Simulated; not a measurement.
# NaGeH (singlet): PBE0, B3LYP, BHLYP over a scan of the distance Ge1–Na2, 6-31G

Aim: run NaGeH (singlet) with these functionals over a scan of the distance Ge1–Na2, and hold them against the top wave-function level at the same points.

Computed with an electronic-structure code, Gaussian basis. Level: 6-31G, all electrons in the functionals.

The runs, in order: PBE0, B3LYP, BHLYP, at 2.257 Å; 2.666 Å; 2.892 Å; 3.127 Å; 3.445 Å; 4.019 Å; 4.526 Å; 5.264 Å; 6.204 Å; 7.916 Å; 9.872 Å.

38 further runs of the same task are left out: 23 for a known fault of the program, 14 that didn't finish, 1 set aside as unsound or not needed. Runs told in other sessions of the task aren't counted.

## (1) The geometry

The geometry derives from a PBE0/def2-TZVP stationary point (not a proven minimum). One bond is set to the value named and the two fragments are kept rigid. No spin-orbit coupling is included. The filled d shell of Ge may be among the frozen orbitals whatever the setting's name suggests.

3 atoms, charge 0, spin multiplicity 1.

Atoms are counted from 1 here; the program's logs count them from 0.

Bond lengths: Ge1–H3 1.609 Å.

No dispersion term is added. B3LYP takes the VWN-RPA correlation.

The geometry shown and the zero of energy belong to the point 2.892 Å. The yardstick, FCI, and other wave-function levels (R restricted, U unrestricted, valence and pair active spaces) come from earlier runs.

## (2) PBE0, 2.257 Å

in.yaml reads:

```yaml
crystal:
  periodic: [false, false, false]
  atoms:
    - {symbol: Ge, position_ang: [0.000000, -0.024648, 0.537856]}
    - {symbol: Na, position_ang: [0.000000, 0.008538, -1.718900]}
    - {symbol: H, position_ang: [0.000000, 1.581619, 0.443726]}
basis:
  gaussian: {orbitals: 6-31G}
magnetization: {spin_polarized: true, initial_magnetization: 0}
hamiltonian: {xc: {name: PBE0}}
output: {orbitals: {seedname: orbitals}}
```

Command:

```
> dft run in.yaml --threads 1 --pin off --events-out ev --progress --plain --max-ram 2393MiB
```

The log of the run, cut to the lines that bear on the results:

```text
Functional definition: PBE0
  name "PBE0"
  cite "Adamo & Barone, J. Chem. Phys. 110, 6158 (1999) doi:10.1063/1.478522"
  cite "Perdew, Burke & Ernzerhof, Phys. Rev. Lett. 77, 3865 (1996) doi:10.1103/PhysRevLett.77.3865"
  parent pbe
[...]
415 factors; integrals over basis functions are off by at most 3.9e-4 eV
[...]
mean field -60928.63067840 eV, -2239.0858785222 hartree, gradient 3.6e-6 eV, S^2 0.903618; 7 other end points of the search recorded, 0 dependent functions left out
reference -60928.63071326 eV, -2239.0858798030 hartree; 22, 22 occupied and 22, 22 virtual orbitals, 415 factors
Total energy: -60928.63071326 eV, -2239.0858798030 hartree
```

It took 6.5 s on 1 thread of INTEL XEON PLATINUM 8581C at 2.10GHz, shared host.

From the report: ⟨S²⟩ of the determinant 0.904 (pure singlet: 0.00). The determinant of PBE0 (⟨S²⟩ 0.90) is far from a pure spin state, so its energy mixes those of several spin states; that is harmless only where they are near-degenerate.

## (3) PBE0, 2.666 Å

in.yaml reads:

```yaml
crystal:
  periodic: [false, false, false]
  atoms:
    - {symbol: Ge, position_ang: [0.000000, -0.026079, 0.635145]}
    - {symbol: Na, position_ang: [0.000000, 0.013121, -2.030567]}
    - {symbol: H, position_ang: [0.000000, 1.580188, 0.541015]}
basis:
  gaussian: {orbitals: 6-31G}
magnetization: {spin_polarized: true, initial_magnetization: 0}
hamiltonian: {xc: {name: PBE0}}
output: {forces: true, orbitals: {seedname: orbitals}}
```

Launched as before.

The log of the run:

```text
Functional definition: PBE0
  name "PBE0"
  cite "Adamo & Barone, J. Chem. Phys. 110, 6158 (1999) doi:10.1063/1.478522"
  cite "Perdew, Burke & Ernzerhof, Phys. Rev. Lett. 77, 3865 (1996) doi:10.1103/PhysRevLett.77.3865"
  parent pbe
  parameter a = 0.25
  parameter kappa = 0.804
  parameter beta = 0.06672455060314922
  exchange = (1 - a)*pbe_x(kappa = kappa, mu = beta*pi^2/3) + a*exact_x
  correlation = pbe_c(beta = beta)
414 factors; integrals over basis functions are off by at most 4.0e-4 eV
mean field evaluation 1: about -60928.5077 eV, gradient 6.6e0 eV
mean field evaluation 2: about -60928.1191 eV, gradient 8.5e0 eV
mean field evaluation 4: about -60929.2143 eV, gradient 3.4e-1 eV
mean field evaluation 8: about -60929.2227 eV, gradient 1.9e-2 eV
mean field evaluation 16: about -60929.2787 eV, gradient 3.8e-1 eV
mean field evaluation 32: about -60929.2227 eV, gradient 8.3e-6 eV
mean field -60929.38459961 eV, -2239.1135846155 hartree, gradient 2.2e-5 eV, S^2 0.708953; 8 other end points of the search recorded, 0 dependent functions left out
the calculation of the forces begins
reference -60929.38463376 eV, -2239.1135858706 hartree; 22, 22 occupied and 22, 22 virtual orbitals, 414 factors
Total energy: -60929.38463376 eV, -2239.1135858706 hartree
Atom 0 at     0.000000    -0.026079     0.635145 Å, force     0.000002    -0.289580     0.583234 eV/Å
Atom 1 at     0.000000     0.013121    -2.030567 Å, force    -0.000002    -0.013562    -0.602685 eV/Å
Atom 2 at     0.000000     1.580188     0.541015 Å, force    -0.000000     0.303143     0.019451 eV/Å
Dipole moment:     0.000000     0.015475    -1.229137 e Å
```

It took 5.5 s on 1 thread of INTEL XEON PLATINUM 8581C at 2.10GHz, shared host.

From the report: ⟨S²⟩ of the determinant 0.709 (pure singlet: 0.00). The determinant of PBE0 (⟨S²⟩ 0.71) is far from a pure spin state, so its energy mixes those of several spin states; that is harmless only where they are near-degenerate.

## (4) PBE0, 2.892 Å

in.yaml reads:

```yaml
crystal:
  periodic: [false, false, false]
  atoms:
    - {symbol: Ge, position_ang: [0.000000, -0.026870, 0.688911]}
    - {symbol: Na, position_ang: [0.000000, 0.015653, -2.202807]}
    - {symbol: H, position_ang: [0.000000, 1.579397, 0.594781]}
basis:
  gaussian: {orbitals: 6-31G}
magnetization: {spin_polarized: true, initial_magnetization: 0}
hamiltonian: {xc: {name: PBE0}}
output: {orbitals: {seedname: orbitals}}
```

Launched as before.

The log of the run, cut to the lines that bear on the results:

```text
Functional definition: PBE0
  name "PBE0"
  cite "Adamo & Barone, J. Chem. Phys. 110, 6158 (1999) doi:10.1063/1.478522"
  cite "Perdew, Burke & Ernzerhof, Phys. Rev. Lett. 77, 3865 (1996) doi:10.1103/PhysRevLett.77.3865"
  parent pbe
[...]
414 factors; integrals over basis functions are off by at most 4.0e-4 eV
[...]
mean field -60929.43354564 eV, -2239.1153833487 hartree, gradient 7.9e-6 eV, S^2 0.632718; 10 other end points of the search recorded, 0 dependent functions left out
reference -60929.43357958 eV, -2239.1153845961 hartree; 22, 22 occupied and 22, 22 virtual orbitals, 414 factors
Total energy: -60929.43357958 eV, -2239.1153845961 hartree
```

It took 4.5 s on 1 thread of INTEL XEON PLATINUM 8581C at 2.10GHz, shared host.

From the report: ⟨S²⟩ of the determinant 0.633 (pure singlet: 0.00). The determinant of PBE0 (⟨S²⟩ 0.63) is far from a pure spin state, so its energy mixes those of several spin states; that is harmless only where they are near-degenerate.

## (5) PBE0, 3.127 Å

in.yaml reads:

```yaml
crystal:
  periodic: [false, false, false]
  atoms:
    - {symbol: Ge, position_ang: [0.000000, -0.027691, 0.744804]}
    - {symbol: Na, position_ang: [0.000000, 0.018286, -2.381858]}
    - {symbol: H, position_ang: [0.000000, 1.578576, 0.650674]}
basis:
  gaussian: {orbitals: 6-31G}
magnetization: {spin_polarized: true, initial_magnetization: 0}
hamiltonian: {xc: {name: PBE0}}
output: {orbitals: {seedname: orbitals}}
```

The command is unchanged.

The log of the run, cut to the lines that bear on the results:

```text
Functional definition: PBE0
  name "PBE0"
  cite "Adamo & Barone, J. Chem. Phys. 110, 6158 (1999) doi:10.1063/1.478522"
  cite "Perdew, Burke & Ernzerhof, Phys. Rev. Lett. 77, 3865 (1996) doi:10.1103/PhysRevLett.77.3865"
  parent pbe
[...]
414 factors; integrals over basis functions are off by at most 4.0e-4 eV
[...]
mean field -60929.36094754 eV, -2239.1127154180 hartree, gradient 1.3e-5 eV, S^2 0.583523; 6 other end points of the search recorded, 0 dependent functions left out
reference -60929.36098132 eV, -2239.1127166593 hartree; 22, 22 occupied and 22, 22 virtual orbitals, 414 factors
Total energy: -60929.36098132 eV, -2239.1127166593 hartree
```

It took 4.3 s on 1 thread of INTEL XEON PLATINUM 8581C at 2.10GHz, shared host.

From the report: ⟨S²⟩ of the determinant 0.584 (pure singlet: 0.00). The determinant of PBE0 (⟨S²⟩ 0.58) is far from a pure spin state, so its energy mixes those of several spin states; that is harmless only where they are near-degenerate.

From 2.892 Å: +0.073 eV.

## (6) PBE0, 3.445 Å

in.yaml reads:

```yaml
crystal:
  periodic: [false, false, false]
  atoms:
    - {symbol: Ge, position_ang: [0.000000, -0.028804, 0.820447]}
    - {symbol: Na, position_ang: [0.000000, 0.021850, -2.624181]}
    - {symbol: H, position_ang: [0.000000, 1.577463, 0.726317]}
basis:
  gaussian: {orbitals: 6-31G}
magnetization: {spin_polarized: true, initial_magnetization: 0}
hamiltonian: {xc: {name: PBE0}}
output: {orbitals: {seedname: orbitals}}
```

The command is unchanged.

The log of the run, cut to the lines that bear on the results:

```text
Functional definition: PBE0
  name "PBE0"
  cite "Adamo & Barone, J. Chem. Phys. 110, 6158 (1999) doi:10.1063/1.478522"
  cite "Perdew, Burke & Ernzerhof, Phys. Rev. Lett. 77, 3865 (1996) doi:10.1103/PhysRevLett.77.3865"
  parent pbe
[...]
414 factors; integrals over basis functions are off by at most 4.0e-4 eV
[...]
mean field -60929.16999000 eV, -2239.1056978578 hartree, gradient 1.6e-5 eV, S^2 0.557275; 9 other end points of the search recorded, 0 dependent functions left out
reference -60929.17002352 eV, -2239.1056990896 hartree; 22, 22 occupied and 22, 22 virtual orbitals, 414 factors
Total energy: -60929.17002352 eV, -2239.1056990896 hartree
```

Wall time 5.5 s (1 thread of INTEL XEON PLATINUM 8581C at 2.10GHz, shared host).

From the report: ⟨S²⟩ of the determinant 0.557 (pure singlet: 0.00). The determinant of PBE0 (⟨S²⟩ 0.56) is far from a pure spin state, so its energy mixes those of several spin states; that is harmless only where they are near-degenerate.

From 2.892 Å: +0.264 eV.

The fields below are evaluated on a grid from the run's orbitals.

Frontier orbitals at PBE0/6-31G (alpha spin), with the share of their density that lies nearest to each atom:

```tsv
orbital	energy (eV)	lies on
HOMO	-4.13	Ge1 56 %; Na2 33 %; H3 11 %
LUMO	-2.12	Na2 47 %; Ge1 45 %; H3 8 %
```

ELF in a plane through or near 3 of the atoms.

Ten even steps from '0' (0.00) to '9' (1.00):
```
0000000000000000111000000000
0000000000000012343310000000
0000000111112356787754100011
0000012344334578899876311112
0000245777667887668988532222
0001333256878863225898642222
0012000001688823652498641111
0011000100378714362287531100
0010004641158713562376420000
0000038685028731112553100000
0000038476027644357742000000
0000016763024358999973000000
0010002320033248999984000000
0011000000142148999985000000
0001110002661026999983000000
0000122345640014899951000000
0000001233210000244200000000
0000000000000000000000000000
0000000000000000000000000000
0000000000000000000000000000
```
The map spans 9.8 Å across and 6.8 Å up, centred on the molecule. Atoms in the plane (x, y in Å): Ge1 (1.0, 0.8), Na2 (-2.3, -0.1), H3 (1.3, -0.8).

On the surface of density 0.002 e/bohr³ the electrostatic potential runs from -1.36 V near Ge1 to 5.12 V near Na2.

The spin density lies nearest to Ge1 69 % (both signs); Na2 19 % (both signs); H3 12 % (both signs).

## (7) PBE0, 4.019 Å

in.yaml reads:

```yaml
crystal:
  periodic: [false, false, false]
  atoms:
    - {symbol: Ge, position_ang: [0.000000, -0.555120, 1.370899]}
    - {symbol: Na, position_ang: [0.000000, -0.496027, -2.647667]}
    - {symbol: H, position_ang: [0.000000, 1.051147, 1.276769]}
basis:
  gaussian: {orbitals: 6-31G}
magnetization: {spin_polarized: true, initial_magnetization: 0}
hamiltonian: {xc: {name: PBE0}}
output: {orbitals: {seedname: orbitals}}
```

Same command.

The log of the run, cut to the lines that bear on the results:

```text
Functional definition: PBE0
  name "PBE0"
  cite "Adamo & Barone, J. Chem. Phys. 110, 6158 (1999) doi:10.1063/1.478522"
  cite "Perdew, Burke & Ernzerhof, Phys. Rev. Lett. 77, 3865 (1996) doi:10.1103/PhysRevLett.77.3865"
  parent pbe
[...]
414 factors; integrals over basis functions are off by at most 4.2e-4 eV
[...]
mean field -60928.78050061 eV, -2239.0913843866 hartree, gradient 7.9e-6 eV, S^2 0.691321; 15 other end points of the search recorded, 0 dependent functions left out
reference -60928.78053442 eV, -2239.0913856291 hartree; 22, 22 occupied and 22, 22 virtual orbitals, 414 factors
Total energy: -60928.78053442 eV, -2239.0913856291 hartree
```

It took 9.5 s on 1 thread of INTEL XEON PLATINUM 8581C at 2.10GHz, shared host.

From the report: ⟨S²⟩ of the determinant 0.691 (pure singlet: 0.00). The determinant of PBE0 (⟨S²⟩ 0.69) is far from a pure spin state, so its energy mixes those of several spin states; that is harmless only where they are near-degenerate.

From 2.892 Å: +0.653 eV.

## (8) PBE0, 4.526 Å

in.yaml reads:

```yaml
crystal:
  periodic: [false, false, false]
  atoms:
    - {symbol: Ge, position_ang: [0.000000, -0.557605, 1.539880]}
    - {symbol: Na, position_ang: [0.000000, -0.491057, -2.985630]}
    - {symbol: H, position_ang: [0.000000, 1.048662, 1.445750]}
basis:
  gaussian: {orbitals: 6-31G}
magnetization: {spin_polarized: true, initial_magnetization: 0}
hamiltonian: {xc: {name: PBE0}}
output: {orbitals: {seedname: orbitals}}
```

Launched as before.

The log of the run, cut to the lines that bear on the results:

```text
Functional definition: PBE0
  name "PBE0"
  cite "Adamo & Barone, J. Chem. Phys. 110, 6158 (1999) doi:10.1063/1.478522"
  cite "Perdew, Burke & Ernzerhof, Phys. Rev. Lett. 77, 3865 (1996) doi:10.1103/PhysRevLett.77.3865"
  parent pbe
[...]
417 factors; integrals over basis functions are off by at most 3.8e-4 eV
[...]
mean field -60928.55551780 eV, -2239.0831164207 hartree, gradient 9.6e-6 eV, S^2 0.867307; 14 other end points of the search recorded, 0 dependent functions left out
reference -60928.55555259 eV, -2239.0831176993 hartree; 22, 22 occupied and 22, 22 virtual orbitals, 417 factors
Total energy: -60928.55555259 eV, -2239.0831176993 hartree
```

It took 9.5 s on 1 thread of INTEL XEON PLATINUM 8581C at 2.10GHz, shared host.

From the report: ⟨S²⟩ of the determinant 0.867 (pure singlet: 0.00). The determinant of PBE0 (⟨S²⟩ 0.87) is far from a pure spin state, so its energy mixes those of several spin states; that is harmless only where they are near-degenerate.

From 2.892 Å: +0.878 eV.

## (9) PBE0, 5.264 Å

in.yaml reads:

```yaml
crystal:
  periodic: [false, false, false]
  atoms:
    - {symbol: Ge, position_ang: [0.000000, -0.561222, 1.785854]}
    - {symbol: Na, position_ang: [0.000000, -0.483823, -3.477577]}
    - {symbol: H, position_ang: [0.000000, 1.045045, 1.691724]}
basis:
  gaussian: {orbitals: 6-31G}
magnetization: {spin_polarized: true, initial_magnetization: 0}
hamiltonian: {xc: {name: PBE0}}
output: {orbitals: {seedname: orbitals}}
```

The command is unchanged.

The log of the run, cut to the lines that bear on the results:

```text
Functional definition: PBE0
  name "PBE0"
  cite "Adamo & Barone, J. Chem. Phys. 110, 6158 (1999) doi:10.1063/1.478522"
  cite "Perdew, Burke & Ernzerhof, Phys. Rev. Lett. 77, 3865 (1996) doi:10.1103/PhysRevLett.77.3865"
  parent pbe
[...]
414 factors; integrals over basis functions are off by at most 5.0e-4 eV
[...]
mean field -60928.39164729 eV, -2239.0770942906 hartree, gradient 3.0e-6 eV, S^2 0.982781; 12 other end points of the search recorded, 0 dependent functions left out
reference -60928.39168301 eV, -2239.0770956035 hartree; 22, 22 occupied and 22, 22 virtual orbitals, 414 factors
Total energy: -60928.39168301 eV, -2239.0770956035 hartree
```

Run time: 11 s. Hardware: 1 thread of INTEL XEON PLATINUM 8581C at 2.10GHz, shared host.

From the report: ⟨S²⟩ of the determinant 0.983 (pure singlet: 0.00). The determinant of PBE0 (⟨S²⟩ 0.98) is far from a pure spin state, so its energy mixes those of several spin states; that is harmless only where they are near-degenerate.

From 2.892 Å: +1.042 eV.

## (10) PBE0, 6.204 Å

in.yaml reads:

```yaml
crystal:
  periodic: [false, false, false]
  atoms:
    - {symbol: Ge, position_ang: [0.000000, -0.565829, 2.099153]}
    - {symbol: Na, position_ang: [0.000000, -0.474609, -4.104176]}
    - {symbol: H, position_ang: [0.000000, 1.040438, 2.005023]}
basis:
  gaussian: {orbitals: 6-31G}
magnetization: {spin_polarized: true, initial_magnetization: 0}
hamiltonian: {xc: {name: PBE0}}
output: {orbitals: {seedname: orbitals}}
```

Launched as before.

The log of the run, cut to the lines that bear on the results:

```text
Functional definition: PBE0
  name "PBE0"
  cite "Adamo & Barone, J. Chem. Phys. 110, 6158 (1999) doi:10.1063/1.478522"
  cite "Perdew, Burke & Ernzerhof, Phys. Rev. Lett. 77, 3865 (1996) doi:10.1103/PhysRevLett.77.3865"
  parent pbe
[...]
414 factors; integrals over basis functions are off by at most 5.4e-4 eV
[...]
mean field -60928.31702778 eV, -2239.0743520744 hartree, gradient 5.7e-6 eV, S^2 1.000982; 9 other end points of the search recorded, 0 dependent functions left out
reference -60928.31706506 eV, -2239.0743534444 hartree; 22, 22 occupied and 22, 22 virtual orbitals, 414 factors
Total energy: -60928.31706506 eV, -2239.0743534444 hartree
```

It took 8 s on 1 thread of INTEL XEON PLATINUM 8581C at 2.10GHz, shared host.

From the report: ⟨S²⟩ of the determinant 1.001 (pure singlet: 0.00). The determinant of PBE0 (⟨S²⟩ 1.00) is far from a pure spin state, so its energy mixes those of several spin states; that is harmless only where they are near-degenerate.

From 2.892 Å: +1.117 eV.

## (11) PBE0, 7.916 Å

in.yaml reads:

```yaml
crystal:
  periodic: [false, false, false]
  atoms:
    - {symbol: Ge, position_ang: [0.000000, -0.574220, 2.669758]}
    - {symbol: Na, position_ang: [0.000000, -0.457827, -5.245386]}
    - {symbol: H, position_ang: [0.000000, 1.032047, 2.575628]}
basis:
  gaussian: {orbitals: 6-31G}
magnetization: {spin_polarized: true, initial_magnetization: 0}
hamiltonian: {xc: {name: PBE0}}
output: {forces: true, orbitals: {seedname: orbitals}}
```

Same command.

The log of the run:

```text
Functional definition: PBE0
  name "PBE0"
  cite "Adamo & Barone, J. Chem. Phys. 110, 6158 (1999) doi:10.1063/1.478522"
  cite "Perdew, Burke & Ernzerhof, Phys. Rev. Lett. 77, 3865 (1996) doi:10.1103/PhysRevLett.77.3865"
  parent pbe
  parameter a = 0.25
  parameter kappa = 0.804
  parameter beta = 0.06672455060314922
  exchange = (1 - a)*pbe_x(kappa = kappa, mu = beta*pi^2/3) + a*exact_x
  correlation = pbe_c(beta = beta)
414 factors; integrals over basis functions are off by at most 5.9e-4 eV
mean field evaluation 1: about -60923.9027 eV, gradient 8.4e0 eV
mean field evaluation 2: about -60867.9361 eV, gradient 2.4e1 eV
mean field evaluation 4: about -60924.3907 eV, gradient 7.3e0 eV
mean field evaluation 8: about -60925.5783 eV, gradient 8.0e0 eV
mean field evaluation 16: about -60927.5039 eV, gradient 1.1e0 eV
mean field evaluation 32: about -60928.2891 eV, gradient 1.8e-1 eV
mean field evaluation 64: about -60928.2893 eV, gradient 4.3e-2 eV
mean field evaluation 96: about -60924.9837 eV, gradient 7.2e0 eV
mean field -60928.28945755 eV, -2239.0733388871 hartree, gradient 3.3e-10 eV, S^2 1.001063; 10 other end points of the search recorded, 0 dependent functions left out
the calculation of the forces begins
reference -60928.28949861 eV, -2239.0733403958 hartree; 22, 22 occupied and 22, 22 virtual orbitals, 414 factors
Total energy: -60928.28949861 eV, -2239.0733403958 hartree
Atom 0 at     0.000000    -0.574220     2.669758 Å, force     0.000000    -0.227255     0.010300 eV/Å
Atom 1 at     0.000000    -0.457827    -5.245386 Å, force    -0.000000    -0.000002     0.003245 eV/Å
Atom 2 at     0.000000     1.032047     2.575628 Å, force    -0.000000     0.227256    -0.013545 eV/Å
Dipole moment:     0.000000     0.049043    -0.055642 e Å
```

It took 14 s on 1 thread of INTEL XEON PLATINUM 8581C at 2.10GHz, shared host.

From the report: ⟨S²⟩ of the determinant 1.001 (pure singlet: 0.00). The determinant of PBE0 (⟨S²⟩ 1.00) is far from a pure spin state, so its energy mixes those of several spin states; that is harmless only where they are near-degenerate.

From 2.892 Å: +1.144 eV.

The fields below are evaluated on a grid from the run's orbitals.

Frontier orbitals at PBE0/6-31G (alpha spin), with the share of their density that lies nearest to each atom:

```tsv
orbital	energy (eV)	lies on
HOMO-1	-7.65	Ge1 56 %; H3 44 %
HOMO	-5.21	Ge1 87 %; H3 13 %
LUMO	-3.18	Ge1 87 %; H3 13 %
```

ELF in a plane through or near 3 of the atoms.

Ten even steps from '0' (0.00) to '9' (1.00):
```
0000000000000000001000000000
0000000000000000134200000000
0012443100000000478730000000
0036776300000001699851000000
0279889730000003887861000000
0588447850000003732461000000
2781001782000002226131000000
3840110483000001144210000000
4820550294000000134210000000
5811871195000000111110000000
5812772095000000344530000000
4920660194000000699960000000
3840110483000000899980000000
2871001782000001999991000000
0587337850000000899980000000
0279889730000000699950000000
0036776300000000047500000000
0002443100000000001000000000
0000000000000000000000000000
0000000000000000000000000000
```
The map spans 15.7 Å across and 6.8 Å up, centred on the molecule. Atoms in the plane (x, y in Å): Ge1 (2.6, 0.8), Na2 (-5.3, 0.0), H3 (2.7, -0.8).

log10 of the density (e/Å³) in the same plane.

Ten even steps from '0' (-4.0) to '9' (2.2):
```
0111111100000001122211000000
0111111110000001223221000000
1122222211000012334332100000
1122222211000012344432100111
1223333221100023455543111111
1233333322100023456543211111
2233443322100023578643211111
2234554332110023579743200000
2334664332110023579743100000
2335885332110013466543100000
2335885332110013456543100000
2334664332110012456542000000
2234554332110012456542000000
2233443322100002456532000000
1233333322100002344432000000
1223333221100001234321000000
1122222211000000122210000000
1122222211000000112110000000
0111111110000000000000000000
0011111100000000000000000000
```
The map spans 15.7 Å across and 6.8 Å up, centred on the molecule. Atoms in the plane (x, y in Å): Ge1 (2.6, 0.8), Na2 (-5.3, 0.0), H3 (2.7, -0.8).

On the surface of density 0.002 e/bohr³ the electrostatic potential runs from -0.49 to 2.76 V.

The spin density lies nearest to Na2 48 % (beta excess); Ge1 44 %; H3 7 %.

(Continued in part 2 of 3.)

Hardware for the timed runs behind this: one thread of Intel Xeon Platinum 8581C. The machines were shared with other jobs. The program was a development build.
